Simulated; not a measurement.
**GaH3 (triplet): PBE, r2SCAN, PBE0, B3LYP, r2SCANh over vertical spin and charge gaps and displaced geometries, cc-pVTZ**

Aim: run GaH3 (triplet) with these functionals over vertical spin and charge gaps and displaced geometries, and hold them against the top wave-function level at the same points.

Method: cc-pVTZ, all electrons in the functionals; program: unnamed code, Gaussian basis.

To be run: PBE, r2SCAN, PBE0, B3LYP, r2SCANh, at charge 0, triplet; charge 0, singlet; charge 0, quintet; charge 1, doublet; charge 1, quartet; displaced geometry v1; displaced geometry v2 (not every functional at every point).

23 further runs of the same task are left out: 8 for a known fault of the program, 6 that didn't finish, 9 set aside as unsound or not needed. Runs told in other sessions of the task aren't counted.

## Step 1: The system

The geometry is a PBE0/def2-TZVP stationary point (not a proven minimum). No spin-orbit coupling is included. The filled d shell of Ga may be among the frozen orbitals whatever the setting's name suggests.

4 atoms, charge 0, spin multiplicity 3.

Atoms are counted from 1 here; the program's logs count them from 0.

Bond lengths: Ga1–H2 1.585 Å, Ga1–H3 1.955 Å, Ga1–H4 1.955 Å, H3–H4 0.811 Å. Angles: H2–Ga1–H3 100.5°, H2–Ga1–H4 100.5°, H3–Ga1–H4 23.9°, Ga1–H3–H4 78.0°, Ga1–H4–H3 78.0°.

No dispersion term is added. B3LYP takes the VWN-RPA correlation.

The geometry shown and the zero of energy belong to the point charge 0, triplet. The yardstick, UCCSDT(Q), and other wave-function levels (R restricted, U unrestricted, valence and pair active spaces) come from earlier runs.

## Step 2: PBE, charge 0, triplet

The input, in.yaml:

```yaml
crystal:
  periodic: [false, false, false]
  atoms:
    - {symbol: Ga, position_ang: [0.000000, 0.027726, -0.045695]}
    - {symbol: H, position_ang: [0.000000, -1.477599, -0.541473]}
    - {symbol: H, position_ang: [0.405418, -0.220158, 1.851181]}
    - {symbol: H, position_ang: [-0.405418, -0.220158, 1.851181]}
basis:
  gaussian: {orbitals: cc-pVTZ}
magnetization: {spin_polarized: true, initial_magnetization: 2}
hamiltonian: {xc: {name: PBE}}
output: {orbitals: {seedname: orbitals}}
```

Command:

```sh
> dft run in.yaml --threads 1 --pin off --events-out ev --progress --plain --max-ram 2393MiB
```

The program printed, cut to the lines that bear on the results:

```text
Functional definition: PBE
  name "PBE"
  cite "Perdew, Burke & Ernzerhof, Phys. Rev. Lett. 77, 3865 (1996) doi:10.1103/PhysRevLett.77.3865"
  parent pbe
[...]
543 factors; their error is unknown
[...]
mean field -52416.12401512 eV, -1926.2570286307 hartree, gradient 1.8e-5 eV, S^2 2.002518; 0 other end points of the search recorded, 0 dependent functions left out
reference -52416.12405486 eV, -1926.2570300912 hartree; 18, 16 occupied and 67, 69 virtual orbitals, 543 factors
Total energy: -52416.12405486 eV, -1926.2570300912 hartree
```

Run time: 1.4 s. Hardware: 1 thread of Intel Xeon Platinum 8488C, shared host.

From the report: ⟨S²⟩ of the determinant 2.003 (pure triplet: 2.00).

## Step 3: PBE, charge 0, singlet

in.yaml, as its differences from that of step 2:

```diff
@@ -9,3 +9,3 @@
   gaussian: {orbitals: cc-pVTZ}
-magnetization: {spin_polarized: true, initial_magnetization: 2}
+magnetization: {spin_polarized: true, initial_magnetization: 0}
 hamiltonian: {xc: {name: PBE}}
```

The command is unchanged.

The program printed, cut to the lines that bear on the results:

```text
Functional definition: PBE
  name "PBE"
  cite "Perdew, Burke & Ernzerhof, Phys. Rev. Lett. 77, 3865 (1996) doi:10.1103/PhysRevLett.77.3865"
  parent pbe
[...]
543 factors; their error is unknown
[...]
mean field -52417.09976573 eV, -1926.2928868042 hartree, gradient 1.6e-5 eV, S^2 0.000000; 4 other end points of the search recorded, 0 dependent functions left out
reference -52417.09979925 eV, -1926.2928880362 hartree; 17, 17 occupied and 68, 68 virtual orbitals, 543 factors
Total energy: -52417.09979925 eV, -1926.2928880362 hartree
```

Run time: 2.6 s. Hardware: 1 thread of Intel Xeon Platinum 8488C, shared host.

From the report: ⟨S²⟩ of the determinant 0.000 (pure singlet: 0.00).

From charge 0, triplet: -22.5 kcal/mol.

## Step 4: PBE, charge 0, quintet

in.yaml, as its differences from that of step 3:

```diff
@@ -9,3 +9,3 @@
   gaussian: {orbitals: cc-pVTZ}
-magnetization: {spin_polarized: true, initial_magnetization: 0}
+magnetization: {spin_polarized: true, initial_magnetization: 4}
 hamiltonian: {xc: {name: PBE}}
```

The command is unchanged.

The program printed, cut to the lines that bear on the results:

```text
Functional definition: PBE
  name "PBE"
  cite "Perdew, Burke & Ernzerhof, Phys. Rev. Lett. 77, 3865 (1996) doi:10.1103/PhysRevLett.77.3865"
  parent pbe
[...]
543 factors; their error is unknown
[...]
mean field -52408.84848772 eV, -1925.9896579301 hartree, gradient 4.5e-6 eV, S^2 6.002205; 0 other end points of the search recorded, 0 dependent functions left out
reference -52408.84852978 eV, -1925.9896594761 hartree; 19, 15 occupied and 66, 70 virtual orbitals, 543 factors
Total energy: -52408.84852978 eV, -1925.9896594761 hartree
```

Wall time 1.2 s (1 thread of Intel Xeon Platinum 8488C, shared host).

From the report: ⟨S²⟩ of the determinant 6.002 (pure quintet: 6.00).

From charge 0, triplet: +167.8 kcal/mol.

## Step 5: PBE, charge 1, doublet

in.yaml, as its differences from that of step 4:

```diff
@@ -9,3 +9,4 @@
   gaussian: {orbitals: cc-pVTZ}
-magnetization: {spin_polarized: true, initial_magnetization: 4}
+total_charge: 1
+magnetization: {spin_polarized: true, initial_magnetization: 1}
 hamiltonian: {xc: {name: PBE}}
```

Launched as before.

The program printed, cut to the lines that bear on the results:

```text
Functional definition: PBE
  name "PBE"
  cite "Perdew, Burke & Ernzerhof, Phys. Rev. Lett. 77, 3865 (1996) doi:10.1103/PhysRevLett.77.3865"
  parent pbe
[...]
543 factors; their error is unknown
[...]
mean field -52409.38876703 eV, -1926.0095128286 hartree, gradient 1.0e-5 eV, S^2 0.754271; 0 other end points of the search recorded, 0 dependent functions left out
reference -52409.38880646 eV, -1926.0095142779 hartree; 17, 16 occupied and 68, 69 virtual orbitals, 543 factors
Total energy: -52409.38880646 eV, -1926.0095142779 hartree
```

Run time: 1.1 s. Hardware: 1 thread of Intel Xeon Platinum 8488C, shared host.

From the report: ⟨S²⟩ of the determinant 0.754 (pure doublet: 0.75).

From charge 0, triplet: +155.3 kcal/mol.

## Step 6: PBE, charge 1, quartet

in.yaml, as its differences from that of step 5:

```diff
@@ -10,3 +10,3 @@
 total_charge: 1
-magnetization: {spin_polarized: true, initial_magnetization: 1}
+magnetization: {spin_polarized: true, initial_magnetization: 3}
 hamiltonian: {xc: {name: PBE}}
```

Same command.

The program printed, cut to the lines that bear on the results:

```text
Functional definition: PBE
  name "PBE"
  cite "Perdew, Burke & Ernzerhof, Phys. Rev. Lett. 77, 3865 (1996) doi:10.1103/PhysRevLett.77.3865"
  parent pbe
[...]
543 factors; their error is unknown
[...]
mean field -52403.64384801 eV, -1925.7983909489 hartree, gradient 2.9e-5 eV, S^2 3.752188; 0 other end points of the search recorded, 0 dependent functions left out
reference -52403.64389152 eV, -1925.7983925478 hartree; 18, 15 occupied and 67, 70 virtual orbitals, 543 factors
Total energy: -52403.64389152 eV, -1925.7983925478 hartree
```

Run time: 1 s. Hardware: 1 thread of Intel Xeon Platinum 8488C, shared host.

From the report: ⟨S²⟩ of the determinant 3.752 (pure quartet: 3.75).

From charge 0, triplet: +287.8 kcal/mol.

## Step 7: PBE, displaced geometry v1

The input, in.yaml:

```yaml
crystal:
  periodic: [false, false, false]
  atoms:
    - {symbol: Ga, position_ang: [0.000130, 0.027624, -0.044463]}
    - {symbol: H, position_ang: [-0.000704, -1.493844, -0.551395]}
    - {symbol: H, position_ang: [0.452678, -0.177093, 1.798646]}
    - {symbol: H, position_ang: [-0.460935, -0.239907, 1.828449]}
basis:
  gaussian: {orbitals: cc-pVTZ}
magnetization: {spin_polarized: true, initial_magnetization: 2}
hamiltonian: {xc: {name: PBE}}
output: {orbitals: {seedname: orbitals}}
```

Launched as before.

The program printed, cut to the lines that bear on the results:

```text
Functional definition: PBE
  name "PBE"
  cite "Perdew, Burke & Ernzerhof, Phys. Rev. Lett. 77, 3865 (1996) doi:10.1103/PhysRevLett.77.3865"
  parent pbe
[...]
543 factors; their error is unknown
[...]
mean field -52416.07886964 eV, -1926.2553695651 hartree, gradient 1.1e-5 eV, S^2 2.002579; 0 other end points of the search recorded, 0 dependent functions left out
reference -52416.07890900 eV, -1926.2553710114 hartree; 18, 16 occupied and 67, 69 virtual orbitals, 543 factors
Total energy: -52416.07890900 eV, -1926.2553710114 hartree
```

It took 1.1 s on 1 thread of Intel Xeon Platinum 8488C, shared host.

From the report: ⟨S²⟩ of the determinant 2.003 (pure triplet: 2.00).

From charge 0, triplet: +1.0 kcal/mol.

## Step 8: PBE, displaced geometry v2

The input, in.yaml:

```yaml
crystal:
  periodic: [false, false, false]
  atoms:
    - {symbol: Ga, position_ang: [0.003578, 0.029042, -0.046203]}
    - {symbol: H, position_ang: [-0.161296, -1.467909, -0.530387]}
    - {symbol: H, position_ang: [0.320743, -0.242892, 1.854087]}
    - {symbol: H, position_ang: [-0.406985, -0.298161, 1.872301]}
basis:
  gaussian: {orbitals: cc-pVTZ}
magnetization: {spin_polarized: true, initial_magnetization: 2}
hamiltonian: {xc: {name: PBE}}
output: {orbitals: {seedname: orbitals}}
```

Launched as before.

The program printed, cut to the lines that bear on the results:

```text
Functional definition: PBE
  name "PBE"
  cite "Perdew, Burke & Ernzerhof, Phys. Rev. Lett. 77, 3865 (1996) doi:10.1103/PhysRevLett.77.3865"
  parent pbe
[...]
543 factors; their error is unknown
[...]
mean field -52416.02160633 eV, -1926.2532651770 hartree, gradient 4.0e-5 eV, S^2 2.002544; 0 other end points of the search recorded, 0 dependent functions left out
reference -52416.02164595 eV, -1926.2532666331 hartree; 18, 16 occupied and 67, 69 virtual orbitals, 543 factors
Total energy: -52416.02164595 eV, -1926.2532666331 hartree
```

Wall time 0.99 s (1 thread of Intel Xeon Platinum 8488C, shared host).

From the report: ⟨S²⟩ of the determinant 2.003 (pure triplet: 2.00).

From charge 0, triplet: +2.4 kcal/mol.

## Step 9: r2SCAN, charge 0, triplet

The input, in.yaml:

```yaml
crystal:
  periodic: [false, false, false]
  atoms:
    - {symbol: Ga, position_ang: [0.000000, 0.027726, -0.045695]}
    - {symbol: H, position_ang: [0.000000, -1.477599, -0.541473]}
    - {symbol: H, position_ang: [0.405418, -0.220158, 1.851181]}
    - {symbol: H, position_ang: [-0.405418, -0.220158, 1.851181]}
basis:
  gaussian: {orbitals: cc-pVTZ}
magnetization: {spin_polarized: true, initial_magnetization: 2}
hamiltonian: {xc: {name: r2SCAN}}
```

Same command.

The program printed, cut to the lines that bear on the results:

```text
Functional definition: r2SCAN
  name "r2SCAN"
  cite "Furness, Kaplan, Ning, Perdew & Sun, J. Phys. Chem. Lett. 11, 8208 (2020) doi:10.1021/acs.jpclett.0c02405"
  cite "Furness, Kaplan, Ning, Perdew & Sun, J. Phys. Chem. Lett. 11, 9248 (2020) doi:10.1021/acs.jpclett.0c03077"
  parent r2scan
[...]
543 factors; their error is unknown
[...]
mean field -52424.01812703 eV, -1926.5471318925 hartree, gradient 3.7e-5 eV, S^2 2.005768; 0 other end points of the search recorded, 0 dependent functions left out
reference -52424.01814195 eV, -1926.5471324407 hartree; 18, 16 occupied and 67, 69 virtual orbitals, 543 factors
Total energy: -52424.01814195 eV, -1926.5471324407 hartree
```

Wall time 2.3 s (1 thread of Intel Xeon Platinum 8488C, shared host).

From the report: ⟨S²⟩ of the determinant 2.006 (pure triplet: 2.00).

## Step 10: r2SCAN, charge 0, singlet

in.yaml, as its differences from that of step 9:

```diff
@@ -9,3 +9,4 @@
   gaussian: {orbitals: cc-pVTZ}
-magnetization: {spin_polarized: true, initial_magnetization: 2}
+magnetization: {spin_polarized: true, initial_magnetization: 0}
 hamiltonian: {xc: {name: r2SCAN}}
+output: {forces: true}
```

Launched as before.

The program printed:

```text
Functional definition: r2SCAN
  name "r2SCAN"
  cite "Furness, Kaplan, Ning, Perdew & Sun, J. Phys. Chem. Lett. 11, 8208 (2020) doi:10.1021/acs.jpclett.0c02405"
  cite "Furness, Kaplan, Ning, Perdew & Sun, J. Phys. Chem. Lett. 11, 9248 (2020) doi:10.1021/acs.jpclett.0c03077"
  parent r2scan
  parameter k0 = 0.174
  parameter k1 = 0.065
  parameter a1 = 4.9479
  exchange = r2scan_x(k0 = k0, k1 = k1, a1 = a1)
  correlation = r2scan_c
543 factors; their error is unknown
mean field evaluation 1: about -52424.0833 eV, gradient 1.3e1 eV
mean field evaluation 2: about -52424.3046 eV, gradient 1.2e1 eV
mean field evaluation 4: about -52424.7792 eV, gradient 2.8e-1 eV
mean field evaluation 8: about -52424.7683 eV, gradient 1.1e-2 eV
mean field evaluation 16: about -52424.7687 eV, gradient 3.5e-1 eV
mean field evaluation 32: about -52424.7683 eV, gradient 4.3e-3 eV
mean field -52424.77134697 eV, -1926.5748122147 hartree, gradient 1.5e-5 eV, S^2 0.099540; 8 other end points of the search recorded, 0 dependent functions left out
the calculation of the forces begins
reference -52424.77136190 eV, -1926.5748127635 hartree; 17, 17 occupied and 68, 68 virtual orbitals, 543 factors
Total energy: -52424.77136190 eV, -1926.5748127635 hartree
Atom 0 at     0.000000     0.027726    -0.045695 Å, force     0.000000     1.689608    -2.059722 eV/Å
Atom 1 at     0.000000    -1.477599    -0.541473 Å, force    -0.000000    -0.961639     0.312965 eV/Å
Atom 2 at     0.405418    -0.220158     1.851181 Å, force    -1.812258    -0.363985     0.873378 eV/Å
Atom 3 at    -0.405418    -0.220158     1.851181 Å, force     1.812258    -0.363985     0.873379 eV/Å
Dipole moment:    -0.000000    -0.102786     0.414572 e Å
```

It took 10 s on 1 thread of Intel Xeon Platinum 8488C, shared host.

From the report: ⟨S²⟩ of the determinant 0.100 (pure singlet: 0.00).

From charge 0, triplet: -17.4 kcal/mol.

## Step 11: r2SCAN, charge 0, quintet

in.yaml, as its differences from that of step 10:

```diff
@@ -9,4 +9,3 @@
   gaussian: {orbitals: cc-pVTZ}
-magnetization: {spin_polarized: true, initial_magnetization: 0}
+magnetization: {spin_polarized: true, initial_magnetization: 4}
 hamiltonian: {xc: {name: r2SCAN}}
-output: {forces: true}
```

Launched as before.

The program printed, cut to the lines that bear on the results:

```text
Functional definition: r2SCAN
  name "r2SCAN"
  cite "Furness, Kaplan, Ning, Perdew & Sun, J. Phys. Chem. Lett. 11, 8208 (2020) doi:10.1021/acs.jpclett.0c02405"
  cite "Furness, Kaplan, Ning, Perdew & Sun, J. Phys. Chem. Lett. 11, 9248 (2020) doi:10.1021/acs.jpclett.0c03077"
  parent r2scan
[...]
543 factors; their error is unknown
[...]
mean field -52416.83982797 eV, -1926.2833342677 hartree, gradient 7.0e-5 eV, S^2 6.004256; 0 other end points of the search recorded, 0 dependent functions left out
reference -52416.83984339 eV, -1926.2833348346 hartree; 19, 15 occupied and 66, 70 virtual orbitals, 543 factors
Total energy: -52416.83984339 eV, -1926.2833348346 hartree
```

Run time: 2.2 s. Hardware: 1 thread of Intel Xeon Platinum 8488C, shared host.

From the report: ⟨S²⟩ of the determinant 6.004 (pure quintet: 6.00).

From charge 0, triplet: +165.5 kcal/mol.

## Step 12: r2SCAN, charge 1, doublet

in.yaml, as its differences from that of step 11:

```diff
@@ -9,3 +9,5 @@
   gaussian: {orbitals: cc-pVTZ}
-magnetization: {spin_polarized: true, initial_magnetization: 4}
+total_charge: 1
+magnetization: {spin_polarized: true, initial_magnetization: 1}
 hamiltonian: {xc: {name: r2SCAN}}
+output: {forces: true}
```

Same command.

The program printed:

```text
Functional definition: r2SCAN
  name "r2SCAN"
  cite "Furness, Kaplan, Ning, Perdew & Sun, J. Phys. Chem. Lett. 11, 8208 (2020) doi:10.1021/acs.jpclett.0c02405"
  cite "Furness, Kaplan, Ning, Perdew & Sun, J. Phys. Chem. Lett. 11, 9248 (2020) doi:10.1021/acs.jpclett.0c03077"
  parent r2scan
  parameter k0 = 0.174
  parameter k1 = 0.065
  parameter a1 = 4.9479
  exchange = r2scan_x(k0 = k0, k1 = k1, a1 = a1)
  correlation = r2scan_c
543 factors; their error is unknown
mean field evaluation 1: about -52415.8992 eV, gradient 1.3e1 eV
mean field evaluation 2: about -52416.2020 eV, gradient 1.3e1 eV
mean field evaluation 4: about -52417.1558 eV, gradient 5.8e-1 eV
mean field evaluation 8: about -52417.1460 eV, gradient 1.7e-1 eV
mean field evaluation 16: about -52417.1461 eV, gradient 5.8e-5 eV
mean field -52417.14614252 eV, -1926.2945911199 hartree, gradient 5.8e-5 eV, S^2 0.760191; 0 other end points of the search recorded, 0 dependent functions left out
the calculation of the forces begins
reference -52417.14615774 eV, -1926.2945916791 hartree; 17, 16 occupied and 68, 69 virtual orbitals, 543 factors
Total energy: -52417.14615774 eV, -1926.2945916791 hartree
Atom 0 at     0.000000     0.027726    -0.045695 Å, force     0.000000     0.295190    -1.315509 eV/Å
Atom 1 at     0.000000    -1.477599    -0.541473 Å, force    -0.000000    -0.109858    -0.023064 eV/Å
Atom 2 at     0.405418    -0.220158     1.851181 Å, force    -1.457752    -0.092666     0.669287 eV/Å
Atom 3 at    -0.405418    -0.220158     1.851181 Å, force     1.457752    -0.092666     0.669287 eV/Å
Dipole moment:    -0.000000    -0.041916     0.386292 e Å
```

Wall time 2.5 s (1 thread of Intel Xeon Platinum 8488C, shared host).

From the report: ⟨S²⟩ of the determinant 0.760 (pure doublet: 0.75).

From charge 0, triplet: +158.5 kcal/mol.

## Step 13: r2SCAN, charge 1, quartet

in.yaml, as its differences from that of step 12:

```diff
@@ -10,4 +10,3 @@
 total_charge: 1
-magnetization: {spin_polarized: true, initial_magnetization: 1}
+magnetization: {spin_polarized: true, initial_magnetization: 3}
 hamiltonian: {xc: {name: r2SCAN}}
-output: {forces: true}
```

Same command.

The program printed, cut to the lines that bear on the results:

```text
Functional definition: r2SCAN
  name "r2SCAN"
  cite "Furness, Kaplan, Ning, Perdew & Sun, J. Phys. Chem. Lett. 11, 8208 (2020) doi:10.1021/acs.jpclett.0c02405"
  cite "Furness, Kaplan, Ning, Perdew & Sun, J. Phys. Chem. Lett. 11, 9248 (2020) doi:10.1021/acs.jpclett.0c03077"
  parent r2scan
[...]
543 factors; their error is unknown
[...]
mean field -52411.60820589 eV, -1926.0910757026 hartree, gradient 3.3e-5 eV, S^2 3.753839; 0 other end points of the search recorded, 0 dependent functions left out
reference -52411.60822196 eV, -1926.0910762930 hartree; 18, 15 occupied and 67, 70 virtual orbitals, 543 factors
Total energy: -52411.60822196 eV, -1926.0910762930 hartree
```

It took 2.4 s on 1 thread of Intel Xeon Platinum 8488C, shared host.

From the report: ⟨S²⟩ of the determinant 3.754 (pure quartet: 3.75).

From charge 0, triplet: +286.2 kcal/mol.

## Step 14: r2SCAN, displaced geometry v1

The input, in.yaml:

```yaml
crystal:
  periodic: [false, false, false]
  atoms:
    - {symbol: Ga, position_ang: [0.000130, 0.027624, -0.044463]}
    - {symbol: H, position_ang: [-0.000704, -1.493844, -0.551395]}
    - {symbol: H, position_ang: [0.452678, -0.177093, 1.798646]}
    - {symbol: H, position_ang: [-0.460935, -0.239907, 1.828449]}
basis:
  gaussian: {orbitals: cc-pVTZ}
magnetization: {spin_polarized: true, initial_magnetization: 2}
hamiltonian: {xc: {name: r2SCAN}}
output: {forces: true}
```

Launched as before.

The program printed:

```text
Functional definition: r2SCAN
  name "r2SCAN"
  cite "Furness, Kaplan, Ning, Perdew & Sun, J. Phys. Chem. Lett. 11, 8208 (2020) doi:10.1021/acs.jpclett.0c02405"
  cite "Furness, Kaplan, Ning, Perdew & Sun, J. Phys. Chem. Lett. 11, 9248 (2020) doi:10.1021/acs.jpclett.0c03077"
  parent r2scan
  parameter k0 = 0.174
  parameter k1 = 0.065
  parameter a1 = 4.9479
  exchange = r2scan_x(k0 = k0, k1 = k1, a1 = a1)
  correlation = r2scan_c
543 factors; their error is unknown
mean field evaluation 1: about -52422.8485 eV, gradient 1.5e1 eV
mean field evaluation 2: about -52422.5822 eV, gradient 1.8e1 eV
mean field evaluation 4: about -52423.9618 eV, gradient 4.7e-1 eV
mean field evaluation 8: about -52423.9524 eV, gradient 1.7e-1 eV
mean field evaluation 16: about -52423.9525 eV, gradient 8.6e-5 eV
mean field -52423.95249210 eV, -1926.5447198534 hartree, gradient 8.6e-5 eV, S^2 2.005963; 0 other end points of the search recorded, 0 dependent functions left out
the calculation of the forces begins
reference -52423.95250702 eV, -1926.5447204019 hartree; 18, 16 occupied and 67, 69 virtual orbitals, 543 factors
Total energy: -52423.95250702 eV, -1926.5447204019 hartree
Atom 0 at     0.000130     0.027624    -0.044463 Å, force    -0.063841    -0.408229     0.308454 eV/Å
Atom 1 at    -0.000704    -1.493844    -0.551395 Å, force     0.028738     0.318246     0.053433 eV/Å
Atom 2 at     0.452678    -0.177093     1.798646 Å, force    -1.122172    -0.089588    -0.089958 eV/Å
Atom 3 at    -0.460935    -0.239907     1.828449 Å, force     1.157275     0.179571    -0.271929 eV/Å
Dipole moment:     0.007737     0.069755     0.085257 e Å
```

Run time: 2.5 s. Hardware: 1 thread of Intel Xeon Platinum 8488C, shared host.

From the report: ⟨S²⟩ of the determinant 2.006 (pure triplet: 2.00).

From charge 0, triplet: +1.5 kcal/mol.

(Continued in part 2 of 3.)
